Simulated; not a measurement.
**CH6AlBS: one molecule under many settings**

How do the results and run time of CH6AlBS respond when the settings are drawn wide?

Method: the settings change from run to run; program: unnamed code, Gaussian basis.

### 1 The geometry

The geometry comes from an earlier relaxation with PBE0-D4 in a triple-zeta def2 set; it is a stationary point, not always the lowest conformer.

SMILES `[CH3][AlH][BH]S`, 10 atoms, charge 0, spin multiplicity 1.

Atoms are counted from 1 here; the program's logs count them from 0.

Bond lengths: C1–Al2 1.958 Å, C1–H5 1.096 Å, C1–H6 1.095 Å, C1–H7 1.092 Å, Al2–B3 2.117 Å, Al2–H8 1.597 Å, B3–S4 1.769 Å, B3–H9 1.201 Å, S4–H10 1.346 Å. Angles: Al2–C1–H5 110.0°, Al2–C1–H6 110.8°, Al2–C1–H7 113.8°, H5–C1–H6 106.1°, H5–C1–H7 107.7°, H6–C1–H7 108.2°, C1–Al2–B3 122.5°, C1–Al2–H8 117.9°, B3–Al2–H8 119.7°, Al2–B3–S4 126.7°, Al2–B3–H9 123.9°, S4–B3–H9 109.5°, B3–S4–H10 102.3°.

### 2 wB97X/cc-pVDZ

This run has charge +1, multiplicity 2, restricted open-shell orbitals, high accuracy.

Input file in.yaml:

```yaml
crystal:
  periodic: [false, false, false]
  atoms:
    - {symbol: C, position_ang: [-1.000019, 1.553491, -0.003023]}
    - {symbol: Al, position_ang: [0.650643, 0.507866, -0.120708]}
    - {symbol: B, position_ang: [0.821213, -1.440550, 0.688763]}
    - {symbol: S, position_ang: [0.454102, -2.962888, -0.134711]}
    - {symbol: H, position_ang: [-1.415034, 1.712236, -1.005198]}
    - {symbol: H, position_ang: [-0.799946, 2.550186, 0.404208]}
    - {symbol: H, position_ang: [-1.774777, 1.085244, 0.607515]}
    - {symbol: H, position_ang: [1.891840, 1.156053, -0.888545]}
    - {symbol: H, position_ang: [1.184321, -1.669905, 1.809837]}
    - {symbol: H, position_ang: [0.070961, -2.542935, -1.355239]}
basis:
  gaussian: {orbitals: cc-pVDZ}
total_charge: 1
magnetization: {spin_polarized: false, initial_magnetization: 1}
hamiltonian: {xc: {name: wB97X}}
accuracy: high
output: {forces: true}
```

On the command line:

```console
$ dft run in.yaml --threads 2 --pin off --events-out ev --progress --plain --max-ram 4352MiB
```

Log:

```text
Functional definition: wB97X
  name "wB97X"
  cite "Chai & Head-Gordon, J. Chem. Phys. 128, 084106 (2008) doi:10.1063/1.2834918"
  cite "Becke, J. Chem. Phys. 107, 8554 (1997) doi:10.1063/1.475007"
  parameter omega = 0.3/bohr
  parameter cx = 0.157706
  parameter cx1 = 0.726479
  parameter cx2 = 1.04760
  parameter cx3 = -5.70635
  parameter cx4 = 13.2794
  parameter css1 = -4.33879
  parameter css2 = 18.2308
  parameter css3 = -31.7430
  parameter css4 = 17.2901
  parameter cos1 = 2.37031
  parameter cos2 = -11.3995
  parameter cos3 = 6.58405
  parameter cos4 = -3.78132
  # The coefficients of nought are those of the uniform gas.
  exchange = spin_sum(e_x_unif_sr(omega)*poly(b97_u_x, 1 - cx, cx1, cx2, cx3, cx4)) + cx*exact_x_sr(omega)
      + exact_x_lr(omega)
  correlation = spin_sum(e_c_pw_same_spin*poly(b97_u_same, 1, css1, css2, css3, css4))
      + integral(e_c_pw_opposite_spin*poly(b97_u_opposite, 1, cos1, cos2, cos3, cos4))
2228 factors; integrals over basis functions are off by at most 3.8e-9 eV
468 factors; integrals over basis functions are off by at most 2.5e-9 eV
mean field evaluation 1: about -19227.7424 eV, gradient 4.5e1 eV
mean field evaluation 2: about -19227.8497 eV, gradient 4.5e1 eV
mean field evaluation 4: about -19232.7377 eV, gradient 1.3e1 eV
mean field evaluation 8: about -19233.4359 eV, gradient 7.6e-1 eV
mean field evaluation 16: about -19233.4486 eV, gradient 3.8e-3 eV
mean field evaluation 32: about -19233.4486 eV, gradient 2.5e-7 eV
mean field -19233.44863817 eV, -706.8162005530 hartree, gradient 9.4e-8 eV, S^2 0.750000; 2 other end points of the search recorded, 0 dependent functions left out
the calculation of the forces begins
reference -19233.44863454 eV, -706.8162004197 hartree; 23, 22 occupied and 71, 72 virtual orbitals, 2228 factors
Total energy: -19233.44863454 eV, -706.8162004197 hartree
Atom 0 at    -1.000019     1.553491    -0.003023 Å, force    -0.431808    -0.707515     0.413473 eV/Å
Atom 1 at     0.650643     0.507866    -0.120708 Å, force    -0.093709     2.768198    -1.076555 eV/Å
Atom 2 at     0.821213    -1.440550     0.688763 Å, force    -0.123939    -3.550211     0.392546 eV/Å
Atom 3 at     0.454102    -2.962888    -0.134711 Å, force     0.113725     1.204458     0.074804 eV/Å
Atom 4 at    -1.415034     1.712236    -1.005198 Å, force     0.099084    -0.204504    -0.386400 eV/Å
Atom 5 at    -0.799946     2.550186     0.404208 Å, force     0.437844     0.146689     0.238898 eV/Å
Atom 6 at    -1.774777     1.085244     0.607515 Å, force    -0.292761    -0.007975     0.141446 eV/Å
Atom 7 at     1.891840     1.156053    -0.888545 Å, force     0.230190    -0.648514     0.198440 eV/Å
Atom 8 at     1.184321    -1.669905     1.809837 Å, force     0.186398     1.072567     0.351212 eV/Å
Atom 9 at     0.070961    -2.542935    -1.355239 Å, force    -0.125023    -0.073193    -0.347863 eV/Å
Dipole moment:     0.024277     0.207690    -0.026341 e Å
```

It took 32 s on 2 threads of AMD EPYC 9R14, shared host; peak memory 1.1 GiB.

Largest force 3.574 eV/Å.

### 3 B3LYP/def2-SVPD

Set apart from the defaults: unrestricted orbitals, density fitting with cc-pVTZ-jkfit, D3(BJ) with three-body dispersion.

Edit in.yaml of step 2 so:

```diff
@@ -14,7 +14,4 @@
 basis:
-  gaussian: {orbitals: cc-pVDZ}
-total_charge: 1
-magnetization: {spin_polarized: false, initial_magnetization: 1}
-hamiltonian: {xc: {name: wB97X}}
-accuracy: high
-output: {forces: true}
+  gaussian: {orbitals: def2-SVPD, fitting: {mean_field: cc-pVTZ-jkfit}}
+magnetization: {spin_polarized: true, initial_magnetization: 0}
+hamiltonian: {xc: {name: B3LYP}, dispersion: d3bjatm}
```

Launched as before.

Log:

```text
Functional definition: B3LYP
  name "B3LYP"
  cite "Stephens, Devlin, Chabalowski & Frisch, J. Phys. Chem. 98, 11623 (1994) doi:10.1021/j100096a001"
  cite "Becke, Phys. Rev. A 38, 3098 (1988) doi:10.1103/PhysRevA.38.3098"
  cite "Lee, Yang & Parr, Phys. Rev. B 37, 785 (1988) doi:10.1103/PhysRevB.37.785"
  cite "Vosko, Wilk & Nusair, Can. J. Phys. 58, 1200 (1980) doi:10.1139/p80-159"
  parameter a0 = 0.2
  parameter ax = 0.72
  parameter ac = 0.81
  exchange = (1 - a0 - ax)*slater_x + ax*b88_x + a0*exact_x
  correlation = (1 - ac)*vwn_rpa_c + ac*lyp_c
580 factors; integrals over basis functions are off by at most 2.0e-1 eV
mean field evaluation 1: about -19230.9323 eV, gradient 3.7e1 eV
mean field evaluation 2: about -19226.1795 eV, gradient 4.4e1 eV
mean field evaluation 4: about -19238.2409 eV, gradient 1.5e0 eV
mean field evaluation 8: about -19238.2559 eV, gradient 2.6e-2 eV
mean field -19238.25588353 eV, -706.9928635614 hartree, gradient 6.5e-5 eV, S^2 0.000000; 0 other end points of the search recorded, 0 dependent functions left out
reference -19238.25621609 eV, -706.9928757828 hartree; 23, 23 occupied and 116, 116 virtual orbitals, 580 factors
Total energy: -19238.60167321 eV, -707.0055710978 hartree
```

Run time: 2.8 s. Hardware: 2 threads of AMD EPYC 9R14, shared host.

⟨S²⟩ 0.000.

### 4 r2SCANh/6-31G*

Set apart from the defaults: multiplicity 3, restricted open-shell orbitals, atoms shaken by 0.15 Å, a point charge of -1.00 e beside it, D3(BJ) dispersion.

Input file in.yaml:

```yaml
crystal:
  periodic: [false, false, false]
  atoms:
    - {symbol: C, position_ang: [-1.054483, 1.407988, -0.109872]}
    - {symbol: Al, position_ang: [0.408645, 0.494253, -0.187807]}
    - {symbol: B, position_ang: [0.846535, -1.574228, 0.563881]}
    - {symbol: S, position_ang: [0.256300, -2.960178, -0.017277]}
    - {symbol: H, position_ang: [-1.385353, 1.838662, -0.901604]}
    - {symbol: H, position_ang: [-0.838151, 2.763458, 0.246885]}
    - {symbol: H, position_ang: [-1.794976, 1.130535, 0.409071]}
    - {symbol: H, position_ang: [2.075468, 1.283168, -0.942072]}
    - {symbol: H, position_ang: [1.129011, -1.750660, 1.979114]}
    - {symbol: H, position_ang: [0.028476, -2.507151, -1.305854]}
basis:
  gaussian: {orbitals: "6-31G*", point_charges: [{charge: -1.00, position_ang: [4.634, 0.190, -0.810]}]}
magnetization: {spin_polarized: false, initial_magnetization: 2}
hamiltonian: {xc: {name: r2SCANh}, dispersion: d3bj}
output: {forces: true}
```

Same command.

Log:

```text
Warning: the engine holds no damping parameters fitted to this dispersion correction and functional, so the run takes those fitted to r2scanh beside the three-body term, which d3bj leaves out (hamiltonian.dispersion, under Limitations)
Functional definition: r2SCANh
  name "r2SCANh"
  cite "Bursch, Neugebauer, Ehlert & Grimme, J. Chem. Phys. 156, 134105 (2022) doi:10.1063/5.0086040"
  cite "Furness, Kaplan, Ning, Perdew & Sun, J. Phys. Chem. Lett. 11, 8208 (2020) doi:10.1021/acs.jpclett.0c02405"
  cite "Furness, Kaplan, Ning, Perdew & Sun, J. Phys. Chem. Lett. 11, 9248 (2020) doi:10.1021/acs.jpclett.0c03077"
  parent r2scan
  parameter a = 0.1
  parameter k0 = 0.174
  parameter k1 = 0.065
  parameter a1 = 4.9479
  exchange = (1 - a)*r2scan_x(k0 = k0, k1 = k1, a1 = a1) + a*exact_x
  correlation = r2scan_c
808 factors; integrals over basis functions are off by at most 1.0e-3 eV
mean field evaluation 1: about -19221.7837 eV, gradient 5.8e1 eV
mean field evaluation 2: about -19221.8838 eV, gradient 5.8e1 eV
mean field evaluation 4: about -19230.8984 eV, gradient 1.2e1 eV
mean field evaluation 8: about -19231.8164 eV, gradient 2.9e0 eV
mean field evaluation 16: about -19231.9090 eV, gradient 2.6e-2 eV
mean field evaluation 32: about -19230.3849 eV, gradient 1.4e1 eV
mean field evaluation 64: about -19221.0584 eV, gradient 5.5e1 eV
mean field evaluation 96: about -19230.4262 eV, gradient 4.6e0 eV
mean field -19231.90902472 eV, -706.7596208023 hartree, gradient 1.7e-5 eV, S^2 2.000000; 6 other end points of the search recorded, 0 dependent functions left out
the calculation of the forces begins
reference -19231.90904094 eV, -706.7596213985 hartree; 24, 22 occupied and 56, 58 virtual orbitals, 808 factors
Total energy: -19231.97972561 eV, -706.7622190120 hartree
Atom 0 at    -1.054483     1.407988    -0.109872 Å, force     4.160855     7.077220     1.950477 eV/Å
Atom 1 at     0.408645     0.494253    -0.187807 Å, force     5.246228    -3.574437    -1.307085 eV/Å
Atom 2 at     0.846535    -1.574228     0.563881 Å, force     2.157174     4.550164     5.565052 eV/Å
Atom 3 at     0.256300    -2.960178    -0.017277 Å, force    -1.653862    -3.917060    -2.629295 eV/Å
Atom 4 at    -1.385353     1.838662    -0.901604 Å, force    -2.443343     1.641352    -6.281283 eV/Å
Atom 5 at    -0.838151     2.763458     0.246885 Å, force    -0.220505    -3.230523     0.299064 eV/Å
Atom 6 at    -1.794976     1.130535     0.409071 Å, force    -6.013637    -2.286482     4.538725 eV/Å
Atom 7 at     2.075468     1.283168    -0.942072 Å, force    -0.543284    -0.626088     0.686711 eV/Å
Atom 8 at     1.129011    -1.750660     1.979114 Å, force    -0.299760     0.533560    -2.955847 eV/Å
Atom 9 at     0.028476    -2.507151    -1.305854 Å, force    -0.149925    -0.265001     0.142741 eV/Å
Dipole moment:     0.406212     0.158602    -0.196601 e Å
```

Run time: 16 s. Hardware: 2 threads of AMD EPYC 9R14, shared host.

Largest force 8.438 eV/Å, dipole 2.30 D.

### 5 BHLYP/cc-pVTZ

Options: atoms shaken by 0.15 Å, density fitting with def2-universal-jkfit, relativity set to none.

Input file in.yaml:

```yaml
crystal:
  periodic: [false, false, false]
  atoms:
    - {symbol: C, position_ang: [-0.809885, 1.750184, -0.082425]}
    - {symbol: Al, position_ang: [0.544269, 0.420381, -0.119246]}
    - {symbol: B, position_ang: [0.773840, -1.640103, 0.620341]}
    - {symbol: S, position_ang: [0.860927, -2.724767, -0.309297]}
    - {symbol: H, position_ang: [-1.334378, 1.689433, -0.813364]}
    - {symbol: H, position_ang: [-1.101645, 2.478111, 0.435663]}
    - {symbol: H, position_ang: [-1.792778, 1.245145, 0.828394]}
    - {symbol: H, position_ang: [1.980429, 1.045482, -0.937981]}
    - {symbol: H, position_ang: [0.902728, -1.874734, 1.978170]}
    - {symbol: H, position_ang: [0.137643, -2.719872, -1.434054]}
basis:
  gaussian: {orbitals: cc-pVTZ, fitting: {mean_field: def2-universal-jkfit}}
hamiltonian: {xc: {name: BHLYP}, pseudopotentials: {relativity: none}}
output: {forces: true}
```

Launched as before.

Log:

```text
Functional definition: BHLYP
  name "BHLYP"
  cite "Becke, J. Chem. Phys. 98, 1372 (1993) doi:10.1063/1.464304"
  cite "Becke, Phys. Rev. A 38, 3098 (1988) doi:10.1103/PhysRevA.38.3098"
  cite "Lee, Yang & Parr, Phys. Rev. B 37, 785 (1988) doi:10.1103/PhysRevB.37.785"
  parameter a = 0.5
  exchange = (1 - a)*b88_x + a*exact_x
  correlation = lyp_c
514 factors; integrals over basis functions are off by at most 1.2e0 eV
mean field evaluation 1: about -19229.5312 eV, gradient 5.5e1 eV
mean field evaluation 2: about -19230.2194 eV, gradient 5.0e1 eV
mean field evaluation 4: about -19237.0078 eV, gradient 1.6e0 eV
mean field evaluation 8: about -19237.0149 eV, gradient 3.1e-2 eV
mean field evaluation 16: about -19237.0149 eV, gradient 1.7e-5 eV
mean field -19237.01487341 eV, -706.9472572809 hartree, gradient 1.7e-5 eV, S^2 0.000000; 0 other end points of the search recorded, 0 dependent functions left out
the calculation of the forces begins
reference -19237.01507438 eV, -706.9472646665 hartree; 23, 23 occupied and 189, 189 virtual orbitals, 514 factors
Total energy: -19237.01507438 eV, -706.9472646665 hartree
Atom 0 at    -0.809885     1.750184    -0.082425 Å, force     3.091274    -6.843661     8.104604 eV/Å
Atom 1 at     0.544269     0.420381    -0.119246 Å, force     2.136059     0.372086     0.149388 eV/Å
Atom 2 at     0.773840    -1.640103     0.620341 Å, force    -1.971754    14.792031    12.951575 eV/Å
Atom 3 at     0.860927    -2.724767    -0.309297 Å, force     1.251726   -16.137327    -9.932942 eV/Å
Atom 4 at    -1.334378     1.689433    -0.813364 Å, force    -6.120654    -0.394652    -9.262742 eV/Å
Atom 5 at    -1.101645     2.478111     0.435663 Å, force    -0.421402     7.208187     3.493130 eV/Å
Atom 6 at    -1.792778     1.245145     0.828394 Å, force     2.521089    -0.002968    -2.509220 eV/Å
Atom 7 at     1.980429     1.045482    -0.937981 Å, force    -1.250008    -0.811092     0.633663 eV/Å
Atom 8 at     0.902728    -1.874734     1.978170 Å, force     0.465640     0.472955    -3.038577 eV/Å
Atom 9 at     0.137643    -2.719872    -1.434054 Å, force     0.298031     1.344442    -0.588878 eV/Å
Dipole moment:    -0.360706    -0.158579    -0.189282 e Å
```

Wall time 2.2 s (2 threads of AMD EPYC 9R14, shared host).

Largest force 19.759 eV/Å, dipole 2.10 D.

### 6 PBE/def2-mTZVPP

Set apart from the defaults: charge -1, multiplicity 2, D4 dispersion.

Input file in.yaml:

```yaml
crystal:
  periodic: [false, false, false]
  atoms:
    - {symbol: C, position_ang: [-1.000019, 1.553491, -0.003023]}
    - {symbol: Al, position_ang: [0.650643, 0.507866, -0.120708]}
    - {symbol: B, position_ang: [0.821213, -1.440550, 0.688763]}
    - {symbol: S, position_ang: [0.454102, -2.962888, -0.134711]}
    - {symbol: H, position_ang: [-1.415034, 1.712236, -1.005198]}
    - {symbol: H, position_ang: [-0.799946, 2.550186, 0.404208]}
    - {symbol: H, position_ang: [-1.774777, 1.085244, 0.607515]}
    - {symbol: H, position_ang: [1.891840, 1.156053, -0.888545]}
    - {symbol: H, position_ang: [1.184321, -1.669905, 1.809837]}
    - {symbol: H, position_ang: [0.070961, -2.542935, -1.355239]}
basis:
  gaussian: {orbitals: def2-mTZVPP}
total_charge: -1
magnetization: {spin_polarized: true, initial_magnetization: 1}
hamiltonian: {xc: {name: PBE}, dispersion: d4}
output: {forces: true}
```

The command is unchanged.

Log:

```text
Functional definition: PBE
  name "PBE"
  cite "Perdew, Burke & Ernzerhof, Phys. Rev. Lett. 77, 3865 (1996) doi:10.1103/PhysRevLett.77.3865"
  parent pbe
  parameter kappa = 0.804
  parameter beta = 0.06672455060314922
  exchange = pbe_x(kappa = kappa, mu = beta*pi^2/3)
  correlation = pbe_c(beta = beta)
1185 factors; their error is unknown
mean field evaluation 1: about -19223.5896 eV, gradient 4.1e1 eV
mean field evaluation 2: about -19200.7982 eV, gradient 6.4e1 eV
mean field evaluation 4: about -19231.2502 eV, gradient 1.4e1 eV
mean field evaluation 8: about -19232.8115 eV, gradient 2.9e0 eV
mean field evaluation 16: about -19232.9004 eV, gradient 1.8e-2 eV
mean field evaluation 32: about -19232.7421 eV, gradient 3.2e0 eV
mean field -19232.90040825 eV, -706.7960534750 hartree, gradient 2.4e-5 eV, S^2 0.753080; 3 other end points of the search recorded, 0 dependent functions left out
the calculation of the forces begins
reference -19232.90045934 eV, -706.7960553525 hartree; 24, 23 occupied and 93, 94 virtual orbitals, 1185 factors
Total energy: -19233.11334018 eV, -706.8038785792 hartree
Atom 0 at    -1.000019     1.553491    -0.003023 Å, force    -0.210622     0.699048     0.172908 eV/Å
Atom 1 at     0.650643     0.507866    -0.120708 Å, force     0.462744    -1.021507    -0.069900 eV/Å
Atom 2 at     0.821213    -1.440550     0.688763 Å, force     0.061489     1.329275     0.421595 eV/Å
Atom 3 at     0.454102    -2.962888    -0.134711 Å, force     0.208495    -1.473547    -0.189829 eV/Å
Atom 4 at    -1.415034     1.712236    -1.005198 Å, force    -0.081680    -0.047051    -0.185298 eV/Å
Atom 5 at    -0.799946     2.550186     0.404208 Å, force    -0.114793     0.387981     0.153661 eV/Å
Atom 6 at    -1.774777     1.085244     0.607515 Å, force    -0.179059    -0.172773     0.162342 eV/Å
Atom 7 at     1.891840     1.156053    -0.888545 Å, force     0.162501     0.252354    -0.424570 eV/Å
Atom 8 at     1.184321    -1.669905     1.809837 Å, force    -0.191725    -0.198788     0.419414 eV/Å
Atom 9 at     0.070961    -2.542935    -1.355239 Å, force    -0.117350     0.245009    -0.460323 eV/Å
Dipole moment:    -0.449703    -0.280390    -0.082510 e Å
```

Run time: 4.8 s. Hardware: 2 threads of AMD EPYC 9R14, shared host.

Largest force 1.500 eV/Å, ⟨S²⟩ 0.753.

### 7 HF/ANO-RCC-VTZP

Options: charge +1, multiplicity 2, coordinates scaled by 1.12, density fitting with cc-pVTZ-jkfit, a grid of angular degree 11, high accuracy.

Input file in.yaml:

```yaml
crystal:
  periodic: [false, false, false]
  atoms:
    - {symbol: C, position_ang: [-1.120021, 1.739910, -0.003386]}
    - {symbol: Al, position_ang: [0.728720, 0.568810, -0.135193]}
    - {symbol: B, position_ang: [0.919758, -1.613415, 0.771415]}
    - {symbol: S, position_ang: [0.508594, -3.318434, -0.150876]}
    - {symbol: H, position_ang: [-1.584839, 1.917704, -1.125821]}
    - {symbol: H, position_ang: [-0.895940, 2.856208, 0.452713]}
    - {symbol: H, position_ang: [-1.987751, 1.215474, 0.680417]}
    - {symbol: H, position_ang: [2.118861, 1.294779, -0.995170]}
    - {symbol: H, position_ang: [1.326439, -1.870293, 2.027018]}
    - {symbol: H, position_ang: [0.079476, -2.848087, -1.517868]}
basis:
  gaussian: {orbitals: ANO-RCC-VTZP, fitting: {mean_field: cc-pVTZ-jkfit}, final_grid: {core_spheres: 5, valence_spheres: 4, degree: 11}}
total_charge: 1
magnetization: {spin_polarized: true, initial_magnetization: 1}
hamiltonian: {xc: {name: HF}}
accuracy: high
output: {forces: true}
```

The command is unchanged.

Log:

```text
Functional definition: HF
  name "HF"
  cite "Fock, Z. Phys. 61, 126 (1930) doi:10.1007/BF01340294"
  parent pbe
  exchange = exact_x
  correlation = 0
580 factors; integrals over basis functions are off by at most 1.2e0 eV
mean field evaluation 1: about -19224.4373 eV, gradient 2.7e1 eV
mean field evaluation 2: about -19228.1051 eV, gradient 1.6e1 eV
mean field evaluation 4: about -19229.9263 eV, gradient 1.2e0 eV
mean field evaluation 8: about -19229.9806 eV, gradient 2.6e-1 eV
mean field evaluation 16: about -19229.6727 eV, gradient 2.6e0 eV
mean field evaluation 32: about -19227.7826 eV, gradient 1.1e1 eV
mean field evaluation 64: about -19229.8712 eV, gradient 1.2e-1 eV
mean field evaluation 96: about -19229.9803 eV, gradient 2.7e-1 eV
mean field evaluation 128: about -19223.7521 eV, gradient 1.1e1 eV
mean field -19230.02425963 eV, -706.6903569630 hartree, gradient 2.5e-8 eV, S^2 0.859893; 4 other end points of the search recorded, 0 dependent functions left out
the calculation of the forces begins
reference -19230.02425963 eV, -706.6903569630 hartree; 23, 22 occupied and 189, 190 virtual orbitals, 580 factors
Total energy: -19230.02425963 eV, -706.6903569630 hartree
Relativity: scalar
Atom 0 at    -1.120021     1.739910    -0.003386 Å, force    -3.377955     1.530270     0.399338 eV/Å
Atom 1 at     0.728720     0.568810    -0.135193 Å, force     0.807437     2.465897    -1.463995 eV/Å
Atom 2 at     0.919758    -1.613415     0.771415 Å, force    -0.092971    -4.767887     1.392663 eV/Å
Atom 3 at     0.508594    -3.318434    -0.150876 Å, force    -0.269889     4.527791    -1.772618 eV/Å
Atom 4 at    -1.584839     1.917704    -1.125821 Å, force     1.740040    -0.897591     3.021135 eV/Å
Atom 5 at    -0.895940     2.856208     0.452713 Å, force    -0.040140    -3.415152    -1.167293 eV/Å
Atom 6 at    -1.987751     1.215474     0.680417 Å, force     2.707790     1.429126    -2.001833 eV/Å
Atom 7 at     2.118861     1.294779    -0.995170 Å, force    -1.640603    -1.236780     1.192279 eV/Å
Atom 8 at     1.326439    -1.870293     2.027018 Å, force    -0.772896     1.392978    -2.633041 eV/Å
Atom 9 at     0.079476    -2.848087    -1.517868 Å, force     0.939188    -1.028652     3.033365 eV/Å
Dipole moment:    -0.122903     0.694164     0.087617 e Å
```

Wall time 18 s (2 threads of AMD EPYC 9R14, shared host); peak memory 0.48 GiB.

Largest force 4.968 eV/Å, ⟨S²⟩ 0.860. The spin excess of 0.11 shows a contaminated determinant.

[end of part 1 of 2]
